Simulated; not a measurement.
# GaN: interstitial Si, part 2 of 4

What does interstitial Si do to the electrons of GaN (P6_3mc host)? The defect is relaxed in a supercell and its densities are compared with the perfect crystal's.

DFT PBE, scalar-relativistic, plane waves, PAW. The steps go on from the part before.

## (4) The neutral defect

The COD entry's cell or inner coordinates are ideal or old and differ from later refinements, so a difference from it is no clean test against experiment.

File input.yaml:

```yaml
crystal:
  lattice:
    - [-4.77, 2.753961, 5.166]
    - [4.77, -2.753961, 5.166]
    - [4.77, 8.261882, -5.166]
  atoms:
    - { symbol: Ga, position: [0.8304217277, 0.1614804204, -0.0014918732] }
    - { symbol: Ga, position: [0.3230340769, 0.6651273501, -0.0028135041] }
    - { symbol: Ga, position: [0.1755169358, 0.0019735656, 0.1691336791] }
    - { symbol: Ga, position: [0.6222560308, 0.478410416, 0.1381080063], spin: 0.2 }
    - { symbol: Ga, position: [0.5561323421, 0.8275118835, 0.333290608], spin: 0.2 }
    - { symbol: Ga, position: [-0.0007587324, 0.3336636685, 0.3332752862] }
    - { symbol: Ga, position: [0.8156641882, 0.6731418626, 0.529517904], spin: 0.2 }
    - { symbol: Ga, position: [0.3392718901, 0.1656328789, 0.4972598656] }
    - { symbol: Ga, position: [0.1649285133, 0.4961644143, 0.6682061228] }
    - { symbol: Ga, position: [0.6587457975, 0.0011521776, 0.6694460427] }
    - { symbol: Ga, position: [0.4905233087, 0.3288246088, 0.828877252] }
    - { symbol: Ga, position: [-0.0046360036, 0.8335994326, 0.8379515193] }
    - { symbol: Ga, position: [0.4073248294, 0.0756322775, -0.0041699679] }
    - { symbol: Ga, position: [0.9055858553, 0.5795551386, -0.0035933389] }
    - { symbol: Ga, position: [0.7433592639, 0.9248586006, 0.1614583198] }
    - { symbol: Ga, position: [0.2389786363, 0.4072933426, 0.1593153208] }
    - { symbol: Ga, position: [0.1611740821, 0.7541000553, 0.3335378909] }
    - { symbol: Ga, position: [0.5824237712, 0.2717438144, 0.3334374911] }
    - { symbol: Ga, position: [0.4117500715, 0.5808570441, 0.5070378551] }
    - { symbol: Ga, position: [0.9146248129, 0.0974045865, 0.5056517893] }
    - { symbol: Ga, position: [0.744205237, 0.4132316947, 0.6713356145] }
    - { symbol: Ga, position: [0.2418428959, 0.9163650517, 0.6702789843] }
    - { symbol: Ga, position: [0.0751832339, 0.246968031, 0.8326924366] }
    - { symbol: Ga, position: [0.5757966069, 0.7477580042, 0.8339676162] }
    - { symbol: "N", position: [0.0102403199, 0.3525122818, -0.0029494341] }
    - { symbol: "N", position: [0.5106806309, 0.8535761581, -0.0024022023] }
    - { symbol: "N", position: [0.3578990555, 0.1922067273, 0.1642050093] }
    - { symbol: "N", position: [0.7997754696, 0.6698220274, 0.1365490866], spin: 0.2 }
    - { symbol: "N", position: [0.704466147, 0.0632063617, 0.3333665207], spin: 0.2 }
    - { symbol: "N", position: [0.2020854319, 0.5041290634, 0.3328767422] }
    - { symbol: "N", position: [-0.0056978952, 0.8673362777, 0.5322023458] }
    - { symbol: "N", position: [0.5266602269, 0.3613363786, 0.502596919] }
    - { symbol: "N", position: [0.3460497088, 0.6887323328, 0.6696171384] }
    - { symbol: "N", position: [0.8458697834, 0.1896661542, 0.6694602751] }
    - { symbol: "N", position: [0.6763553137, 0.5185436984, 0.8305100761] }
    - { symbol: "N", position: [0.1799668205, 0.0216994375, 0.8367728366] }
    - { symbol: "N", position: [0.5952136949, 0.2524838502, -0.0110915673] }
    - { symbol: "N", position: [0.0979502161, 0.7714932805, 0.0029255506] }
    - { symbol: "N", position: [0.9438632716, 0.1049859559, 0.1663309987] }
    - { symbol: "N", position: [0.4155377949, 0.5988731074, 0.1590103584] }
    - { symbol: "N", position: [0.3226293795, 0.9499163881, 0.333000615] }
    - { symbol: "N", position: [0.7907611821, 0.4779535274, 0.3337669179] }
    - { symbol: "N", position: [0.5883039997, 0.7730554934, 0.5074778913] }
    - { symbol: "N", position: [0.1106368695, 0.2718436649, 0.5003146827] }
    - { symbol: "N", position: [0.9393948436, 0.5965981174, 0.6783009259] }
    - { symbol: "N", position: [0.4277995123, 0.101707444, 0.6636831926] }
    - { symbol: "N", position: [0.2652396164, 0.433719106, 0.8334627675] }
    - { symbol: "N", position: [0.7651879138, 0.9336281469, 0.8331755358] }
    - { symbol: Si, position: [0.8712477268, 0.7352738154, 0.334945111], spin: 0.2 }
magnetization:
  spin_polarized: true
basis:
  ecutwfc: 420
  fft_grid_basis: typed
kpoints:
  mp_grid: { grid: [2, 2, 2] }
hamiltonian:
  xc: pbe
  pseudopotentials: { kind: paw }
scf:
  occupations: { method: gaussian, width: 0.05 }
output:
  forces: true
  stress: false
  eigenvalues: true
  bader: true
  write_density: true
  volumetric_format: npy
  populations: true
```

On the command line:

```bash
$ dft run input.yaml --threads 8 --pin off --max-ram 16384MiB --backend cpu --events-out ev --progress --plain --runs-dir out
```

The log of the run:

```text
Warning: RAYON_NUM_THREADS=8 ignored (pool sized by the plan → 8); use --threads N
Engine: dft, aarch64-unknown-linux-gnu
Pseudopotentials: kind: paw
Pseudopotential: Ga, paw, valence charge 13, recommended cutoff 420 eV (normal), Ga.paw
Pseudopotential: N, paw, valence charge 5, recommended cutoff 420 eV (normal), N.paw
Pseudopotential: Si, paw, valence charge 4, recommended cutoff 420 eV (normal), Si.paw
Functional definition: PBE
  parameter kappa = 0.804
  parameter beta = 0.06672455060314922
  exchange = pbe_x(kappa = kappa, mu = beta*pi^2/3)
  correlation = pbe_c(beta = beta)
Crystal: 49 atoms, lattice volume = 542.901 Å³
Basis set: ecut = 420 eV, 10589 PW (Γ), exchange–correlation on 108×108×150 points (8 copies of the dense FFT grid, shifted against one another)
Bands: 268, of which v1, the nominal top of the filled ones, is band 218 counted from 1 (217 counted from 0)
Symmetry: 1 space group operations
Space group: P1 (ITA 1), of the structure as read, at distance tolerance 8.2e-5 Å
Magnetic group: BNS 1.1 (UNI 1), of the structure as read, at distance tolerance 8.2e-5 Å
k-points: 8
Non-local potential: Ga, projectors of the file, l = 0: 2, l = 1: 2, l = 2: 3, l = 3: 1
Non-local potential: N, projectors of the file, l = 0: 2, l = 1: 2, l = 2: 1
Non-local potential: Si, projectors of the file, l = 0: 2, l = 1: 2, l = 2: 2
PAW form: soft (Blöchl's): semilocal exchange-correlation on the pseudo side does not see the compensation charge
PAW one-centre angular grid: Ga, 590 points (default); XC on 64 Gauss nodes
PAW one-centre angular grid: N, 110 points (default); XC on 64 Gauss nodes
PAW one-centre angular grid: Si, 110 points (default); XC on 64 Gauss nodes
Initial density: superposition of atomic densities (chi_scale 0.1, normalization cell, long waves kept (reshape's long-wave potential 0.13 eV rms))
Starting moments: Σ|m| = 1.2 μB on 6 of 49 sites
Initial wavefunctions: pseudopotential atomic-orbital guess
Functional: x = pbe(κ = 0.804, μ = 0.2195149727645171), c = pbe(β = 0.06672455060314922)
SCF iter   1: F=—  HF=-100674.455254 eV  |F-HF|=—  |Δ(HF+E_count)|=         —  Δρ=5.59e-2 (↑5.26e-2 ↓5.59e-2)  dr2=6.27e1  dr2_m=2.86e-1  M=0.000 μB ∫|m|=0.176 μB  β_m=0.30  ethr=3.10e-3  ⟨swp⟩=5.2  Hψ=14665  notcnv=0  defer=152
preconditioner: auto → Resta (q_TF=auto, 2.630 Å⁻¹)  ε∞=4.9  [insulator: Δε(μ)=1.613 eV  Ē_g=16.879 eV  σ=0.050 eV  W_gap=1.00  n_scr=166 (ndim 8)  ℏωp=33.3 eV  f_vac=0.000  D(μ)=0.00/eV (n_scr^D=0)  ε∞_Penn≈4.9]
spin=Collinear: Resta preconditioning applied to the charge; magnetization (m = ρ↑ − ρ↓) channel mixes plain (no charge-response kernel on spin).
SCF iter   2: F=—  HF=-100661.822508 eV  |F-HF|=—  |Δ(HF+E_count)|=    1.26e1  Δρ=3.23e-2 (↑3.00e-2 ↓3.23e-2)  dr2=1.94e1  dr2_m=1.43e-1  M=0.000 μB ∫|m|=0.139 μB  β_m=0.30  ethr=3.10e-3  ⟨swp⟩=2.0  Hψ=6040  notcnv=0  defer=720
SCF iter   3: F=—  HF=-100657.264959 eV  |F-HF|=—  |Δ(HF+E_count)|=    4.56e0  Δρ=1.49e-2 (↑1.43e-2 ↓1.49e-2)  dr2=2.58e0  dr2_m=7.21e-2  M=0.000 μB ∫|m|=0.113 μB  β_m=0.30  ethr=3.10e-3  ⟨swp⟩=2.6  Hψ=7125  notcnv=0  defer=720
[... 5 lines left out ...]
spin-set hold released at iteration 7 (site moments contracting): the magnetisation degrees of freedom join the quasi-Newton model from the next iteration; the mixer history was flushed
[... 5 lines left out ...]
SCF iter  13: F=—  HF=-100656.920994 eV  |F-HF|=—  |Δ(HF+E_count)|=   8.98e-8  Δρ=2.03e-6 (↑2.03e-6 ↓2.00e-6)  dr2=7.49e-8  dr2_m=5.37e-9  M=0.000 μB ∫|m|=0.000 μB  β_m=0.84  ethr=2.29e-11  ⟨swp⟩=12.1  Hψ=21550  notcnv=0
SCF iter  14: F=—  HF=-100656.920994 eV  |F-HF|=—  |Δ(HF+E_count)|=   5.09e-9  Δρ=6.78e-7 (↑6.78e-7 ↓5.88e-7)  dr2=6.35e-9  dr2_m=7.10e-10  M=0.000 μB ∫|m|=0.000 μB  β_m=0.80  ethr=1.72e-11  ⟨swp⟩=3.0  Hψ=11328  notcnv=0
SCF iter  15: F=-100656.920994 eV  HF=-100656.920994 eV  |F-HF|=5.09e-10  |Δ(HF+E_count)|=  5.38e-10  Δρ=2.57e-7 (↑2.12e-7 ↓2.57e-7)  dr2=7.35e-10  dr2_m=1.19e-10  M=0.000 μB ∫|m|=0.000 μB  ethr=1.46e-12  ⟨swp⟩=3.0  Hψ=10663  notcnv=0
SCF 1 converged in 15 iterations: F = -100656.920994 eV  dr2 = 7.35e-10
WARN: the starting moments were not kept: the SCF closed with an absolute magnetisation of 2.0e-5 μB, where they sum to 1.2 μB in size (6 sites). That is at most 0.1 of that sum. Measured as dr2_m measures the in/out step, that magnetisation stands 3.4e-11 eV from none, at or under the dr2_threshold of 1.0e-7 eV: it is no larger than a step whose dr2_m would equal this threshold. The system may hold no moment; this SCF shows only that its start led to no more than that. To try another start: raise the starting moments (crystal.atoms[].spin, magnetization.per_species, magnetization.initial_magnetization, or on a non-collinear deck that types none of these the spinor_matrix: blocks that start its atoms; where the total moment is fixed, keep their sum and leave initial_magnetization as it is; typed ones take the place of any that the run laid by itself, positive ones on a crystal's lanthanoids without a Hubbard term where scf.initial_density.shell_occupations: [] is typed) or, if the notice of its spin-set hold's release reads "site moments contracting" or "site moments show no strong build", lengthen the hold (scf.mixing.spin_hold: { on: { confirm: 4 } }). Each may lead to a state that holds a moment. A second SCF, from the converged charge density, with the starting moments and any scf.initial_density.shell_occupations laid on it anew, would have followed, and was not run: the deck does not ask for one (magnetization.retry_lost_moments is false, the default). To let it run, set magnetization.retry_lost_moments: true and run the deck again, where that key's refused combinations let it; where memory then withholds it, that run's warning says so.
SCF converged after 15 iterations
Magnetization: 0.0000 μB (218.0000 up, 218.0000 down)
Absolute magnetization: 0.0000 μB (∫|ρ↑−ρ↓|, with the PAW one-centre terms)
Spin contamination: 0.0000 ħ² per cell (⟨S²⟩ above its minimum at these occupations)
Per-site moments (μB) at R_I (Å): [(-1.1936791488144273e-8, 0.7938087397924506), (-1.5307602313361294e-8, 0.7868341143615822), (-1.879577793033357e-8, 0.7999179029660567), (2.987924802434185e-8, 0.7731843868257937), (1.1971485886729776e-7, 0.8264243376921261), (-2.793795923659815e-8, 0.7997547874135239), (-1.0111851778203992e-8, 0.7724827637877746), (-1.6587653272522033e-8, 0.8001427614179802), (-9.018679871534983e-9, 0.7937609229501005), (-1.2141491094632685e-8, 0.7869310830108767), (-1.4788173261294911e-8, 0.7954013265683341), (-1.0741708376331444e-8, 0.7949045091462845), (-1.05422882291546e-8, 0.7826728423992375), (3.8977516578264454e-8, 0.7827362659768458), (1.2415118506163167e-7, 0.7996288092933377), (-8.424751630603374e-9, 0.7857711810918228), (4.228611446128502e-8, 0.7664709825519285), (5.336410723711159e-8, 0.7733329090388967), (-1.1247023256426511e-8, 0.7856707531121794), (5.361606090228699e-8, 0.7992289063220454), (-1.1446940216641538e-8, 0.7819775922524964), (-1.714735343303444e-8, 0.7827768525559461), (-5.888689093188971e-9, 0.7956418149859444), (-1.1075804815288865e-8, 0.7954494792942692), (9.479028501708912e-8, 0.7938087397924506), (1.4225339028969473e-7, 0.7826728423992375), (8.840946887690387e-8, 0.7890680236433703), (-2.8540728809654712e-6, 0.7827362659768458), (-3.0794851900273848e-6, 0.7733329090388967), (1.6040557417642577e-7, 0.7857711810918228), (5.150370390009834e-7, 0.7827768525559461), (9.228367362820209e-8, 0.7894402423250172), (2.6299260893666994e-8, 0.7937609229501005), (6.77395292045998e-8, 0.7819775922524964), (4.7878588294986605e-8, 0.7838504612682176), (1.4263422656023109e-8, 0.7841505396196846), (1.7292282946324447e-7, 0.7731843868257937), (7.809482502583566e-8, 0.7949045091462845), (1.825000112654192e-7, 0.8006607647583822), (3.0469732444783463e-7, 0.781981772339393), (4.880717473318192e-7, 0.7664709825519285), (9.287429090534332e-7, 0.8132674117065437), (3.033653128821996e-7, 0.7815851554264126), (1.2283393341693973e-7, 0.8008880646916284), (1.0395553879059334e-7, 0.7724827637877746), (-7.178746677733774e-9, 0.7954013265683341), (1.5344427903132932e-9, 0.7958389381254725), (-2.2453179031464826e-9, 0.7962015317673803), (-2.5948922750443057e-7, 0.7862539585051325)]
Free energy (F): -100656.920994 eV
Harris-Foulkes:  -100656.920994 eV  (|F-HF|=5.09e-10)
Internal energy: -100656.920994 eV  (E = F + TS)
E sigma→0 (E₀):  -100656.920994 eV
Fermi energy:    12.383116 eV
--- Per-component energies (eV) ---
  E_band       = 95.272678
  E_kinetic    = 6017.421799
  E_local      = -46634.858431  (includes V_loc(G=0)·N_el)
  E_nonlocal   = 11410.476477
  E_hartree    = 21536.438250
  E_xc         = -3164.523178
  E_vxc        = -3289.894049  (∫ρ·V_xc dr)
  E_paw        = -51391.710627  (= ΣΔE_a)
  E_vpaw       = -10480.750596  (= ΣTr[D̂ρ^β])
  E_aug_tail   = 0.000136  (compensation charges beyond the density's cutoff)
  E_ewald      = -38430.165420
  E_smearing   = -0.000000  (= −TS)
  E_closure    = 0.000000  (closes the sum)
  Σ components = -100656.920994   (vs F -100656.920994, Δ=0.00e0)
--- Forces (eV/Å), atoms counted from 1 ---
  atom   1  Ga    -0.00024639    -0.00097458    -0.00731389
  atom   2  Ga    -0.00070308    -0.00032188    -0.00729295
  atom   3  Ga     0.00064036     0.00292145    -0.00126608
  atom   4  Ga     0.00397232     0.00520578    -0.01894208
  atom   5  Ga    -0.01673546     0.00627590    -0.01277475
  atom   6  Ga     0.00264256     0.00189277     0.00311060
  atom   7  Ga    -0.01008111    -0.00540684    -0.01009401
  atom   8  Ga    -0.00057768    -0.00315652    -0.00181070
  atom   9  Ga    -0.00105363    -0.00122501    -0.00781613
  atom  10  Ga     0.00426028     0.00193147    -0.00819778
  atom  11  Ga    -0.00283772    -0.00129034    -0.00703509
  atom  12  Ga    -0.00028246     0.00402431    -0.00686603
  atom  13  Ga     0.00189936    -0.00355119     0.00490647
  atom  14  Ga    -0.00590678    -0.00813378     0.00729701
  atom  15  Ga    -0.00285739    -0.01440234     0.00976189
  atom  16  Ga     0.00086217     0.00736797     0.00719806
  atom  17  Ga    -0.01245168     0.00709324     0.00619233
  atom  18  Ga     0.01641624    -0.01094825     0.00533507
  atom  19  Ga    -0.00651614    -0.00680259     0.00564009
  atom  20  Ga     0.00958039     0.01357463     0.01141668
  atom  21  Ga     0.00235484    -0.00097237     0.00861527
  atom  22  Ga     0.01118257     0.01272093     0.00468243
  atom  23  Ga    -0.00093736     0.00266013     0.00717538
  atom  24  Ga    -0.00011577    -0.00019704     0.00634413
  atom  25  N     -0.00142888     0.00109488     0.00123202
  atom  26  N     -0.00402304     0.00329939     0.00356500
  atom  27  N     -0.00096044     0.00072046     0.00245410
  atom  28  N     -0.01570168    -0.02083536     0.00858040
  atom  29  N      0.01256087    -0.00719461     0.00397951
  atom  30  N      0.00532711     0.00104290     0.00848387
  atom  31  N      0.00356209     0.02828867     0.02066640
  atom  32  N     -0.00056665    -0.00236147     0.00205359
  atom  33  N     -0.00096821     0.00260654     0.00114938
  atom  34  N     -0.00783219     0.00250280     0.00345311
  atom  35  N      0.00437678     0.00347829     0.00160497
  atom  36  N     -0.00214091    -0.00757530     0.00327001
  atom  37  N      0.00112465     0.00046099     0.00068910
  atom  38  N      0.00104875    -0.00355935    -0.00475238
  atom  39  N     -0.00283077    -0.00642526    -0.00384187
  atom  40  N     -0.00275175    -0.00571140    -0.01000480
  atom  41  N      0.00448984    -0.00036582     0.01150305
  atom  42  N     -0.00502042     0.00548127    -0.01017639
  atom  43  N      0.00141027     0.00593465    -0.00883955
  atom  44  N      0.00500453     0.00580555    -0.00082538
  atom  45  N      0.00158428    -0.00355232    -0.00188866
  atom  46  N      0.00416370     0.00207540    -0.00385897
  atom  47  N      0.00063003    -0.00085541    -0.00240353
  atom  48  N      0.00126266     0.00050753    -0.00300017
  atom  49  Si     0.00517387    -0.01315130    -0.02136244
  max |Σ_I F_I| component: 3.72e-6 eV/Å
--- Band table (eV; the first three rows and the last of 16) ---
[... 4 lines left out ...]
--- Löwdin populations: 49 sites ---
  site symbol       q [e]    m [muB]
     0     Ga     12.2189    -0.0000
     1     Ga     12.2189    -0.0000
     2     Ga     12.2197    -0.0000
     3     Ga     12.2307     0.0000
     4     Ga     12.3821     0.0000
     5     Ga     12.2248    -0.0000
     6     Ga     12.2308    -0.0000
     7     Ga     12.2201    -0.0000
     8     Ga     12.2189    -0.0000
     9     Ga     12.2188    -0.0000
    10     Ga     12.2182    -0.0000
    11     Ga     12.2183    -0.0000
    12     Ga     12.2284    -0.0000
    13     Ga     12.2370     0.0000
    14     Ga     12.2391     0.0000
    15     Ga     12.2309    -0.0000
    16     Ga     12.4866     0.0000
    17     Ga     12.2302     0.0000
    18     Ga     12.2312    -0.0000
    19     Ga     12.2400     0.0000
    20     Ga     12.2288    -0.0000
    21     Ga     12.2374    -0.0000
    22     Ga     12.2157    -0.0000
    23     Ga     12.2160    -0.0000
    24      N      5.7426     0.0000
    25      N      5.7380     0.0000
    26      N      5.7429     0.0000
    27      N      5.7812    -0.0000
    28      N      5.7398    -0.0000
    29      N      5.7373     0.0000
    30      N      5.7824     0.0000
    31      N      5.7427     0.0000
    32      N      5.7423     0.0000
    33      N      5.7378     0.0000
    34      N      5.7421     0.0000
    35      N      5.7419     0.0000
    36      N      5.7411     0.0000
    37      N      5.7365     0.0000
    38      N      5.7333     0.0000
    39      N      5.7434     0.0000
    40      N      5.7180     0.0000
    41      N      5.7321     0.0000
    42      N      5.7432     0.0000
    43      N      5.7330     0.0000
    44      N      5.7412     0.0000
    45      N      5.7360     0.0000
    46      N      5.7413     0.0000
    47      N      5.7411     0.0000
    48     Si      3.2899    -0.0000
  spilling = 0.002426 (of n_electrons = 436.000000)
--- Bader charges: 49 sites ---
  site symbol  charge [e]  shift [e]    m [muB]
     0     Ga      1.5777     0.0134     0.0000
     1     Ga      1.5781     0.0130     0.0000
     2     Ga      1.5669     0.0122     0.0000
     3     Ga      1.5412     0.0127     0.0000
     4     Ga      1.3868     0.0078     0.0000
     5     Ga      1.5739     0.0118     0.0000
     6     Ga      1.5406     0.0127     0.0000
     7     Ga      1.5660     0.0122     0.0000
     8     Ga      1.5778     0.0134     0.0000
     9     Ga      1.5781     0.0130     0.0000
    10     Ga      1.5732     0.0132     0.0000
    11     Ga      1.5731     0.0133     0.0000
    12     Ga      1.5796     0.0144     0.0000
    13     Ga      1.5671     0.0131     0.0000
    14     Ga      1.5621     0.0123     0.0000
    15     Ga      1.5801     0.0139     0.0000
    16     Ga      0.7865     0.0159     0.0000
    17     Ga      1.5428     0.0116     0.0000
    18     Ga      1.5794     0.0138     0.0000
    19     Ga      1.5607     0.0123     0.0000
    20     Ga      1.5793     0.0145     0.0000
    21     Ga      1.5668     0.0131     0.0000
    22     Ga      1.5781     0.0132     0.0000
    23     Ga      1.5778     0.0132     0.0000
    24      N     -1.5761     0.0135     0.0000
    25      N     -1.5711     0.0136     0.0000
    26      N     -1.5762     0.0132     0.0000
    27      N     -1.7427     0.0067     0.0000
    28      N     -1.5433     0.0118     0.0000
    29      N     -1.5666     0.0132     0.0000
    30      N     -1.7513     0.0067     0.0000
    31      N     -1.5763     0.0132     0.0000
    32      N     -1.5758     0.0135     0.0000
    33      N     -1.5706     0.0136     0.0000
    34      N     -1.5754     0.0135     0.0000
    35      N     -1.5753     0.0135     0.0000
    36      N     -1.5741     0.0139     0.0000
    37      N     -1.5707     0.0129     0.0000
    38      N     -1.5638     0.0121     0.0000
    39      N     -1.5653     0.0131     0.0000
    40      N     -1.5328     0.0122     0.0000
    41      N     -1.7268     0.0038     0.0000
    42      N     -1.5648     0.0131     0.0000
    43      N     -1.5636     0.0121     0.0000
    44      N     -1.5740     0.0139     0.0000
    45      N     -1.5702     0.0129     0.0000
    46      N     -1.5760     0.0130     0.0000
    47      N     -1.5761     0.0130     0.0000
    48     Si      1.4648     0.0177     0.0000
  estimated error of the sums over rays = 5.9e-4 e
```

Wall time 1.9 min (8 threads of Arm Neoverse V2, shared host); peak memory 5.6 GiB.

Density of the defect cell less that of the perfect one in a lattice plane of the grid's cell (edges 7.55 and 7.55 Å, at 0.333 of the third edge), which holds Ga and N and Si.

Ten even steps from ' ' (-42.51 e/Å³) to '@' (41.51 e/Å³):
```
++++++++======++++++++++++++++======++++++++++++
++++++++======++++++++====++++++++++++++++++++++
++++==++++++++++++++==--..**##++++++++++++++++++
++==--++**++++++++++==--::**##++++++++++++++++++
==::  ++@@**++++++++++==++++++++++++++++++++++++
++==--++**++++++++++++++++++++++++++++++++++++++
++++==++++++++++++++++++++++++++++++++++++++++++
++++++++==++++++++++++++++++++++++++++++++++++++
++++++====++++++++++++++++++++++++++++++++++++++
++++++==++++++++++++++++++++++++++++++++++++++++
++++++++++++++++++++++++++++++++++====++++++++++
++++++++++++++++++++++++++++++++++========++++++
++++++++++++++++++++++++++++++++++======++++++++
++++++++++++++++++++++++++++**++++++++++++++++++
++++++++++++++++++++++++++==--==++++++++++++++++
++++++++++++++++++++++++++======++++++++++++++++
++++++++++++++++++++++++++++++++++++++++++++++++
++++++++++++++++++++++++++++++++++++++++++++++++
++++++++++++++++++++++++++++++++++++++++++++++++
++++++++++====++++++++++++++++========++++++++++
```
Columns run along the first of these edges and rows up along the second, over one cell in 24 and 20 even steps from the bottom left corner. Atoms in the plane (fractional): Ga at (0.56, 0.83), Ga at (1.00, 0.33), Ga at (0.16, 0.75), Ga at (0.58, 0.27), N at (0.70, 0.06), N at (0.20, 0.50), N at (0.32, 0.95), N at (0.79, 0.48), Si at (0.87, 0.74).

(Continued in part 3 of 4.)
